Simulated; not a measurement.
# AlGaH (quartet): one geometry, many settings at distance Ga2–H3 = 4.264 Å

Aim: run AlGaH (quartet) at one geometry under a spread of methods and options, and see what each costs and gives.

Program: an electronic-structure code, Gaussian basis. Level of theory: the settings change from run to run. These are calculated values, not measurements.

23 further runs of the same task are left out: 2 for a known fault of the program, 17 that didn't finish, 4 set aside as unsound or not needed.

## Step 1: The geometry

The geometry derives from a PBE0/def2-TZVP stationary point (not a proven minimum). One bond is set to the value named and the two fragments are kept rigid. No spin-orbit coupling is included. The filled d shell of Ga may be among the frozen orbitals whatever the setting's name suggests; the logs give the count.

3 atoms, charge 0, spin multiplicity 4.

Atoms are counted from 1 here; the program's logs count them from 0.

Bond lengths: Al1–Ga2 2.308 Å.

## Step 2: CASSCF(5,4)/6-31G

File in.yaml:

```yaml
crystal:
  periodic: [false, false, false]
  atoms:
    - {symbol: Al, position_ang: [0.000000, 0.000000, -2.960267]}
    - {symbol: Ga, position_ang: [0.000000, 0.000000, -0.651867]}
    - {symbol: H, position_ang: [0.000000, 0.000000, 3.612133]}
basis:
  gaussian: {orbitals: 6-31G, point_charges: [{charge: 1.00, position_ang: [2.502, -0.852, 0.452]}]}
magnetization: {spin_polarized: false, initial_magnetization: 3}
correlation: {active_space: {window: {electrons: 5, orbitals: 4}}}
scf: {lower_state_search: off}
output: {forces: true}
```

The run is started by

```
> dft run in.yaml --threads 1 --pin off --events-out ev --progress --plain --max-ram 2393MiB
```

The log of the run:

```text
Functional definition: HF
  name "HF"
  cite "Fock, Z. Phys. 61, 126 (1930) doi:10.1007/BF01340294"
  parent pbe
  exchange = exact_x
  correlation = 0
these checks for a lower state are left out or cut short: stability, starts, cluster_reference, orbital_swaps, neighbouring_geometries, increment
423 factors; integrals over basis functions are off by at most 1.6e-4 eV
mean field evaluation 1: about -58919.6643 eV, gradient 8.2e0 eV
mean field evaluation 2: about -58919.6784 eV, gradient 8.2e0 eV
mean field evaluation 4: about -58920.5776 eV, gradient 1.5e0 eV
mean field evaluation 8: about -58920.6284 eV, gradient 2.3e-1 eV
mean field evaluation 16: about -58920.6324 eV, gradient 9.9e-2 eV
mean field evaluation 32: about -58920.6335 eV, gradient 1.0e-4 eV
mean field -58920.63346674 eV, -2165.2933420630 hartree, gradient 9.2e-6 eV, S^2 3.750000; 0 other end points of the search recorded, 0 dependent functions left out
reference -58920.63346674 eV, -2165.2933420630 hartree; 24, 21 occupied and 20, 23 virtual orbitals, 423 factors
state -58920.65744771 eV, -2165.2942233472 hartree
the calculation of the forces begins
Total energy: -58920.65744771 eV, -2165.2942233472 hartree
Atom 0 at     0.000000     0.000000    -2.960267 Å, force    -0.212262     0.072281    -3.743206 eV/Å
Atom 1 at     0.000000     0.000000    -0.651867 Å, force     1.480339    -0.504095     4.088021 eV/Å
Atom 2 at     0.000000     0.000000     3.612133 Å, force    -0.001857     0.000632     0.021154 eV/Å
Dipole moment:    -0.766764     0.261096    -1.381647 e Å
Checks for a lower state left out: stability, starts, cluster_reference, orbital_swaps, neighbouring_geometries, increment
```

Wall time 3.2 s (1 thread of Arm Neoverse V2, shared host).

From the report: 4 determinants; active occupations 2.00, 1.00, 1.00, 1.00.

## Step 3: MP2 on UHF/STO-3G

File in.yaml:

```yaml
crystal:
  periodic: [false, false, false]
  atoms:
    - {symbol: Al, position_ang: [0.000000, 0.000000, -2.960267]}
    - {symbol: Ga, position_ang: [0.000000, 0.000000, -0.651867]}
    - {symbol: H, position_ang: [0.000000, 0.000000, 3.612133]}
basis:
  gaussian: {orbitals: STO-3G}
magnetization: {spin_polarized: true, initial_magnetization: 3}
correlation: {method: mp2, electrons: valence}
output: {forces: true}
```

Launched as before.

The log of the run:

```text
Functional definition: HF
  name "HF"
  cite "Fock, Z. Phys. 61, 126 (1930) doi:10.1007/BF01340294"
  parent pbe
  exchange = exact_x
  correlation = 0
271 factors; integrals over basis functions are off by at most 1.4e-4 eV
mean field evaluation 1: about -58234.8388 eV, gradient 1.1e1 eV
mean field evaluation 2: about -58234.8418 eV, gradient 1.1e1 eV
mean field evaluation 4: about -58237.5070 eV, gradient 7.1e0 eV
mean field evaluation 8: about -58238.7372 eV, gradient 7.7e0 eV
mean field evaluation 16: about -58244.5913 eV, gradient 1.2e-1 eV
mean field evaluation 32: about -58244.3822 eV, gradient 1.1e0 eV
mean field evaluation 64: about -58244.7097 eV, gradient 1.8e-6 eV
mean field evaluation 96: about -58244.6426 eV, gradient 1.5e-1 eV
mean field evaluation 128: about -58244.5912 eV, gradient 2.3e-2 eV
mean field evaluation 160: about -58244.0206 eV, gradient 6.1e-7 eV
mean field evaluation 192: about -58243.6753 eV, gradient 2.4e-1 eV
mean field evaluation 224: about -58234.8388 eV, gradient 1.1e1 eV
mean field evaluation 256: about -58238.1448 eV, gradient 2.3e0 eV
mean field -58244.81876734 eV, -2140.4576099434 hartree, gradient 7.7e-7 eV, S^2 4.759341; 25 other end points of the search recorded, 0 dependent functions left out
14 core orbitals not correlated: weight in the atoms' cores, before any rotation towards them, 0.999 or more for the frozen orbitals, at most 0.001 for the correlated occupied ones
reference -58244.81876734 eV, -2140.4576099434 hartree; 10, 7 occupied and 4, 7 virtual orbitals, 271 factors
second order -0.73047905 eV of doubles, -0.00000000 eV of singles
the calculation of the forces begins
Total energy: -58245.54924639 eV, -2140.4844545536 hartree
Atom 0 at     0.000000     0.000000    -2.960267 Å, force     0.000000    -0.000000    -2.396266 eV/Å
Atom 1 at     0.000000     0.000000    -0.651867 Å, force     0.000000     0.000000     2.401236 eV/Å
Atom 2 at     0.000000     0.000000     3.612133 Å, force     0.000000    -0.000000    -0.004970 eV/Å
Dipole moment:     0.000000     0.000000    -1.031660 e Å
```

It took 2.6 s on 1 thread of Arm Neoverse V2, shared host.

From the report: ⟨S²⟩ of the determinant 4.759 (pure quartet: 3.75). The determinant is far from a pure spin state, so its energy mixes those of several spin states (harmless only where they are near-degenerate, as at dissociation).

## Step 4: HF/cc-pVDZ

in.yaml, as its differences from that of step 3:

```diff
@@ -7,5 +7,5 @@
 basis:
-  gaussian: {orbitals: STO-3G}
+  gaussian: {orbitals: cc-pVDZ}
 magnetization: {spin_polarized: true, initial_magnetization: 3}
-correlation: {method: mp2, electrons: valence}
-output: {forces: true}
+hamiltonian: {xc: hf}
+output: {orbitals: {seedname: orbitals}}
```

The command is unchanged.

The log of the run:

```text
Functional definition: HF
  name "HF"
  cite "Fock, Z. Phys. 61, 126 (1930) doi:10.1007/BF01340294"
  parent pbe
  exchange = exact_x
  correlation = 0
549 factors; integrals over basis functions are off by at most 9.3e-4 eV
mean field evaluation 1: about -58927.7987 eV, gradient 4.6e0 eV
mean field evaluation 2: about -58927.8095 eV, gradient 4.6e0 eV
mean field evaluation 4: about -58928.2014 eV, gradient 3.9e-1 eV
mean field evaluation 8: about -58928.2101 eV, gradient 2.1e-1 eV
mean field evaluation 16: about -58928.3104 eV, gradient 1.0e-1 eV
mean field evaluation 32: about -58925.4312 eV, gradient 9.5e0 eV
mean field evaluation 64: about -58928.2328 eV, gradient 2.1e-1 eV
mean field evaluation 96: about -58928.1861 eV, gradient 5.1e-1 eV
mean field evaluation 128: about -58928.1035 eV, gradient 4.3e-1 eV
mean field evaluation 160: about -58928.1289 eV, gradient 5.9e-3 eV
mean field evaluation 192: about -58928.1990 eV, gradient 2.6e-3 eV
mean field -58928.31158782 eV, -2165.5755078081 hartree, gradient 4.3e-6 eV, S^2 4.140770; 8 other end points of the search recorded, 0 dependent functions left out
reference -58928.31158782 eV, -2165.5755078081 hartree; 24, 21 occupied and 26, 29 virtual orbitals, 549 factors
Total energy: -58928.31158782 eV, -2165.5755078081 hartree
```

Run time: 3.6 s. Hardware: 1 thread of Arm Neoverse V2, shared host.

From the report: ⟨S²⟩ of the determinant 4.141 (pure quartet: 3.75).

## Step 5: CISD/aug-cc-pVDZ

File in.yaml:

```yaml
crystal:
  periodic: [false, false, false]
  atoms:
    - {symbol: Al, position_ang: [0.000000, 0.000000, -2.960267]}
    - {symbol: Ga, position_ang: [0.000000, 0.000000, -0.651867]}
    - {symbol: H, position_ang: [0.000000, 0.000000, 3.612133]}
basis:
  gaussian: {orbitals: aug-cc-pVDZ}
magnetization: {spin_polarized: false, initial_magnetization: 3}
correlation: {active_space: {ras: {orbitals: [2, 3, 48], electrons: 7, max_holes: 2, max_particles: 2}, fixed_orbitals: true}}
```

Launched as before.

The log of the run:

```text
Functional definition: HF
  name "HF"
  cite "Fock, Z. Phys. 61, 126 (1930) doi:10.1007/BF01340294"
  parent pbe
  exchange = exact_x
  correlation = 0
766 factors; integrals over basis functions are off by at most 9.0e-4 eV
mean field evaluation 1: about -58927.4519 eV, gradient 5.6e0 eV
mean field evaluation 2: about -58927.4539 eV, gradient 5.6e0 eV
mean field evaluation 4: about -58928.0041 eV, gradient 2.7e0 eV
mean field evaluation 8: about -58928.1326 eV, gradient 2.1e-1 eV
mean field evaluation 16: about -58928.0342 eV, gradient 2.4e-2 eV
mean field evaluation 32: about -58928.0427 eV, gradient 2.5e-1 eV
mean field evaluation 64: about -58928.0279 eV, gradient 1.1e0 eV
mean field evaluation 96: about -58928.0336 eV, gradient 1.1e-4 eV
mean field -58928.13361933 eV, -2165.5689675867 hartree, gradient 1.3e-6 eV, S^2 3.750000; 10 other end points of the search recorded, 0 dependent functions left out
reference -58928.13361933 eV, -2165.5689675867 hartree; 24, 21 occupied and 48, 51 virtual orbitals, 766 factors
state -58931.19640727 eV, -2165.6815229674 hartree
Total energy: -58931.19640727 eV, -2165.6815229674 hartree
```

Run time: 11 s. Hardware: 1 thread of Arm Neoverse V2, shared host.

From the report: 34,039 determinants.

## Step 6: CCSDT(Q)/B on ROHF/6-31G

File in.yaml:

```yaml
crystal:
  periodic: [false, false, false]
  atoms:
    - {symbol: Al, position_ang: [0.000000, 0.000000, -2.960267]}
    - {symbol: Ga, position_ang: [0.000000, 0.000000, -0.651867]}
    - {symbol: H, position_ang: [0.000000, 0.000000, 3.612133]}
basis:
  gaussian: {orbitals: 6-31G, point_charges: [{charge: 0.50, position_ang: [2.526, 0.461, -0.689]}]}
magnetization: {spin_polarized: false, initial_magnetization: 3}
correlation: {method: ccsdt_q_b, electrons: outside_noble_gas}
```

Launched as before.

The log of the run:

```text
Functional definition: HF
  name "HF"
  cite "Fock, Z. Phys. 61, 126 (1930) doi:10.1007/BF01340294"
  parent pbe
  exchange = exact_x
  correlation = 0
719 factors; integrals over basis functions are off by at most 1.4e-7 eV
mean field evaluation 1: about -58919.1297 eV, gradient 6.0e0 eV
mean field evaluation 2: about -58919.1625 eV, gradient 6.0e0 eV
mean field evaluation 4: about -58919.6452 eV, gradient 1.4e0 eV
mean field evaluation 8: about -58919.6834 eV, gradient 2.2e-1 eV
mean field evaluation 16: about -58919.5421 eV, gradient 2.6e0 eV
mean field evaluation 32: about -58919.6872 eV, gradient 3.5e-3 eV
mean field evaluation 64: about -58919.2345 eV, gradient 2.2e0 eV
mean field evaluation 96: about -58919.6184 eV, gradient 5.3e-1 eV
mean field evaluation 128: about -58916.9872 eV, gradient 4.5e0 eV
mean field evaluation 160: about -58918.8257 eV, gradient 2.5e0 eV
mean field evaluation 192: about -58918.5705 eV, gradient 2.9e0 eV
mean field evaluation 224: about -58917.7893 eV, gradient 1.7e-4 eV
mean field evaluation 256: about -58916.9825 eV, gradient 1.1e0 eV
mean field evaluation 288: about -58916.5336 eV, gradient 2.7e0 eV
mean field evaluation 320: about -58916.4948 eV, gradient 3.1e0 eV
mean field evaluation 352: about -58916.3304 eV, gradient 8.3e0 eV
mean field evaluation 384: about -58919.5557 eV, gradient 2.9e-4 eV
mean field evaluation 416: about -58917.7893 eV, gradient 1.8e-2 eV
mean field evaluation 448: about -58916.8894 eV, gradient 5.7e-1 eV
mean field evaluation 480: about -58916.5262 eV, gradient 2.2e-1 eV
mean field evaluation 512: about -58918.6113 eV, gradient 3.6e0 eV
mean field -58919.68720320 eV, -2165.2585675191 hartree, gradient 4.7e-6 eV, S^2 3.750000; 19 other end points of the search recorded, 0 dependent functions left out
mean field evaluation 544: about -58919.7251 eV, gradient 3.0e-1 eV
mean field evaluation 576: about -58919.8291 eV, gradient 3.9e-2 eV
mean field evaluation 608: about -58919.3726 eV, gradient 2.7e0 eV
mean field evaluation 640: about -58919.7756 eV, gradient 4.9e-1 eV
mean field evaluation 672: about -58919.7723 eV, gradient 4.8e-1 eV
determinant -58919.68720320 eV, -2165.2585675191 hartree, with singles and doubles -58921.91316455 eV, -2165.3403700901 hartree
determinant -58919.55569320 eV, -2165.2537346158 hartree, with singles and doubles -58921.52971804 eV, -2165.3262786906 hartree
determinant -58918.90731833 eV, -2165.2299072790 hartree, with singles and doubles -58920.95163569 eV, -2165.3050345561 hartree
determinant -58917.78926182 eV, -2165.1888194599 hartree, with singles and doubles -58919.52276390 eV, -2165.2525244865 hartree
determinant -58917.28402150 eV, -2165.1702522206 hartree, with singles and doubles -58919.47498286 eV, -2165.2507685654 hartree
determinant -58916.91664686 eV, -2165.1567514518 hartree, with singles and doubles -58918.85107750 eV, -2165.2278404666 hartree
determinant -58916.82172728 eV, -2165.1532632213 hartree, with singles and doubles -58918.89887102 eV, -2165.2295968461 hartree
determinant -58916.52735112 eV, -2165.1424450970 hartree, with singles and doubles -58919.18141711 eV, -2165.2399802234 hartree
determinant -58916.38594850 eV, -2165.1372486466 hartree, with singles and doubles -58918.95759216 eV, -2165.2317548079 hartree
determinant -58919.68720320 eV, -2165.2585675191 hartree, with singles and doubles -58921.91734439 eV, -2165.3405236962 hartree
determinant -58919.55569320 eV, -2165.2537346158 hartree, with singles and doubles -58921.53454056 eV, -2165.3264559150 hartree
mean field evaluation 704: about -58919.6872 eV, gradient 1.6e-6 eV
19 core orbitals not correlated: weight in the atoms' cores, before any rotation towards them, 0.998 or more for the frozen orbitals, at most 0.001 for the correlated occupied ones
reference -58919.68720320 eV, -2165.2585675191 hartree; 5, 2 occupied and 20, 23 virtual orbitals, 719 factors
second order -1.59627751 eV of doubles, -0.02928447 eV of singles
cycle   1  -2.00017908 eV  change   -3.7e-1 eV  update   9.0e-2
cycle   2  -2.27332120 eV  change   -2.7e-1 eV  update   4.5e-2
cycle   3  -2.31369966 eV  change   -4.0e-2 eV  update   2.0e-2
cycle   4  -2.33253130 eV  change   -1.9e-2 eV  update   1.2e-2
cycle   5  -2.33587959 eV  change   -3.3e-3 eV  update   5.8e-3
cycle   6  -2.33299518 eV  change    2.9e-3 eV  update   3.7e-3
cycle   7  -2.33439419 eV  change   -1.4e-3 eV  update   2.4e-3
cycle   8  -2.33660562 eV  change   -2.2e-3 eV  update   1.1e-3
cycle   9  -2.33550307 eV  change    1.1e-3 eV  update   5.0e-4
cycle  10  -2.33559514 eV  change   -9.2e-5 eV  update   2.6e-4
cycle  11  -2.33556564 eV  change    2.9e-5 eV  update   1.5e-4
cycle  12  -2.33558480 eV  change   -1.9e-5 eV  update   7.9e-5
cycle  13  -2.33558163 eV  change    3.2e-6 eV  update   5.1e-5
cycle  14  -2.33555005 eV  change    3.2e-5 eV  update   3.9e-5
cycle  15  -2.33556376 eV  change   -1.4e-5 eV  update   3.1e-5
cycle  16  -2.33557850 eV  change   -1.5e-5 eV  update   2.1e-5
cycle  17  -2.33557346 eV  change    5.0e-6 eV  update   1.5e-5
cycle  18  -2.33556970 eV  change    3.8e-6 eV  update   9.3e-6
cycle  19  -2.33556717 eV  change    2.5e-6 eV  update   6.7e-6
cycle  20  -2.33557161 eV  change   -4.4e-6 eV  update   4.2e-6
cycle  21  -2.33557252 eV  change   -9.1e-7 eV  update   3.5e-6
cycle  22  -2.33557216 eV  change    3.6e-7 eV  update   2.4e-6
cycle  23  -2.33557137 eV  change    7.9e-7 eV  update   2.1e-6
cycle  24  -2.33557102 eV  change    3.5e-7 eV  update   8.6e-7
perturbative correction -0.00805221 eV, -0.0002959133 hartree
Total energy: -58922.03082643 eV, -2165.3446940843 hartree
```

Wall time 14 s (1 thread of Arm Neoverse V2, shared host).

From the report: correlation -2.3436 eV; T1 0.038; largest double amplitude 0.16.

## Step 7: MP2 on ROHF/6-31G

File in.yaml:

```yaml
crystal:
  periodic: [false, false, false]
  atoms:
    - {symbol: Al, position_ang: [0.000000, 0.000000, -2.960267]}
    - {symbol: Ga, position_ang: [0.000000, 0.000000, -0.651867]}
    - {symbol: H, position_ang: [0.000000, 0.000000, 3.612133]}
basis:
  gaussian: {orbitals: 6-31G}
magnetization: {spin_polarized: false, initial_magnetization: 3}
correlation: {method: mp2, electrons: outside_noble_gas}
output: {forces: true}
```

Launched as before.

The log of the run:

```text
Functional definition: HF
  name "HF"
  cite "Fock, Z. Phys. 61, 126 (1930) doi:10.1007/BF01340294"
  parent pbe
  exchange = exact_x
  correlation = 0
423 factors; integrals over basis functions are off by at most 1.6e-4 eV
mean field evaluation 1: about -58918.8927 eV, gradient 5.4e0 eV
mean field evaluation 2: about -58918.9072 eV, gradient 5.4e0 eV
mean field evaluation 4: about -58919.2490 eV, gradient 2.0e0 eV
mean field evaluation 8: about -58919.3115 eV, gradient 1.5e-1 eV
mean field evaluation 16: about -58918.9965 eV, gradient 3.3e0 eV
mean field evaluation 32: about -58919.2152 eV, gradient 2.1e-6 eV
mean field evaluation 64: about -58919.3096 eV, gradient 5.3e-1 eV
mean field evaluation 96: about -58919.2141 eV, gradient 2.0e-1 eV
mean field evaluation 128: about -58919.2818 eV, gradient 1.8e0 eV
mean field -58919.31183171 eV, -2165.2447728713 hartree, gradient 7.3e-6 eV, S^2 3.750000; 14 other end points of the search recorded, 0 dependent functions left out
mean field evaluation 160: about -58919.4523 eV, gradient 9.2e-1 eV
mean field evaluation 192: about -58918.4592 eV, gradient 3.6e0 eV
mean field evaluation 224: about -58919.4466 eV, gradient 6.1e-2 eV
mean field evaluation 256: about -58919.4296 eV, gradient 1.9e-1 eV
mean field evaluation 288: about -58918.9042 eV, gradient 1.9e0 eV
19 core orbitals not correlated: weight in the atoms' cores, before any rotation towards them, 0.998 or more for the frozen orbitals, at most 0.001 for the correlated occupied ones
reference -58919.31183171 eV, -2165.2447728713 hartree; 5, 2 occupied and 20, 23 virtual orbitals, 423 factors
second order -1.67979145 eV of doubles, -0.02866918 eV of singles
the calculation of the forces begins
Total energy: -58921.02029234 eV, -2165.3075576416 hartree
Atom 0 at     0.000000     0.000000    -2.960267 Å, force    -0.000000    -0.000000    -1.920748 eV/Å
Atom 1 at     0.000000     0.000000    -0.651867 Å, force     0.000000     0.000000     1.925091 eV/Å
Atom 2 at     0.000000     0.000000     3.612133 Å, force     0.000000     0.000000    -0.004344 eV/Å
Dipole moment:    -0.000000    -0.000000     0.021031 e Å
```

Run time: 5.5 s. Hardware: 1 thread of Arm Neoverse V2, shared host.

[end of part 1 of 2]
